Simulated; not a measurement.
**BeMgH (doublet): trial inputs and their diagnosis at distance Mg2–H3 = 3.813 Å**

2 inputs are run for BeMgH (doublet) as typed; the log has to tell whether the result can be used and what must change.

Method: the settings change from run to run; program: unnamed code, Gaussian basis.

33 further runs of the same task are left out: 12 for a known fault of the program, 14 that didn't finish, 7 set aside as unsound or not needed.

### 1 The geometry

The geometry derives from a PBE0/def2-TZVP stationary point (not a proven minimum). One bond is set to the value named and the two fragments are kept rigid.

3 atoms, charge 0, spin multiplicity 2.

Atoms are counted from 1 here; the program's logs count them from 0.

No contacts short enough for the rule that draws bonds.

### 2 Attempt 1

in.yaml reads:

```yaml
crystal:
  periodic: [false, false, false]
  atoms:
    - {symbol: Be, position_ang: [0.000000, 0.000000, -2.994143]}
    - {symbol: Mg, position_ang: [0.000000, 0.000000, -0.409429]}
    - {symbol: H, position_ang: [0.000000, 0.000000, 3.403571]}
basis:
  gaussian: {orbitals: def2-mTZVP}
magnetization: {spin_polarized: false, initial_magnetization: 1}
correlation: {active_space: {window: {electrons: 3, orbitals: 3}, states: [{multiplicity: 2, weights: [1, 1]}], root: 5}}
```

The run is started by

```
dft run in.yaml --threads 1 --pin off --events-out ev --progress --plain --max-ram 2393MiB
```

Standard output:

```text
Error: the active space averages no state 5, counted from zero
```

Run time: 0.03 s. Hardware: 1 thread of AMD EPYC 7B13, shared host.

**Diagnosis.** The run was refused. The root asked for lies beyond the states averaged. To mend it, average more states or name a lower root.

### 3 Attempt 2

in.yaml reads:

```yaml
crystal:
  periodic: [false, false, false]
  atoms:
    - {symbol: Be, position_ang: [0.000000, 0.000000, -2.994143]}
    - {symbol: Mg, position_ang: [0.000000, 0.000000, -0.409429]}
    - {symbol: H, position_ang: [0.000000, 0.000000, 3.403571]}
basis:
  gaussian: {orbitals: cc-pVDZ}
magnetization: {spin_polarized: false, initial_magnetization: 7}
correlation: {method: mp2, electrons: all}
accuracy: high
```

Launched as before.

Standard output, cut to the lines that bear on the results:

```text
Functional definition: HF
  name "HF"
  cite "Fock, Z. Phys. 61, 126 (1930) doi:10.1007/BF01340294"
  parent pbe
[...]
709 factors; integrals over basis functions are off by at most 3.2e-9 eV
[...]
mean field -5786.26786768 eV, -212.6414220640 hartree, gradient 3.5e-8 eV, S^2 15.750000; 12 other end points of the search recorded, 0 dependent functions left out
[...]
reference -5786.26786768 eV, -212.6414220640 hartree; 12, 5 occupied and 25, 32 virtual orbitals, 709 factors
second order -0.62249426 eV of doubles, -0.00178314 eV of singles
Total energy: -5786.89214507 eV, -212.6643638351 hartree
```

Run time: 1.4 s. Hardware: 1 thread of AMD EPYC 7B13, shared host.

**Diagnosis.** The run converged, which proves nothing about the input. Far too many unpaired electrons are asked for. Its energy belongs to the state of multiplicity 8, not to the doublet that was meant. To mend it, set initial_magnetization to that of the wanted state.

### 4 How the runs ended

```tsv
attempt	level	ended	cause	time
1	CASSCF(3,3)/def2-mTZVP	refused	the root asked for lies beyond the states averaged	0.03 s
2	MP2 on ROHF/cc-pVDZ	converged	far too many unpaired electrons are asked for	1.4 s
```

1 refused, 1 converged. The input that converges on a wrong geometry or spin is the dangerous one: no error points at it, so geometry and ⟨S²⟩ have to be checked.
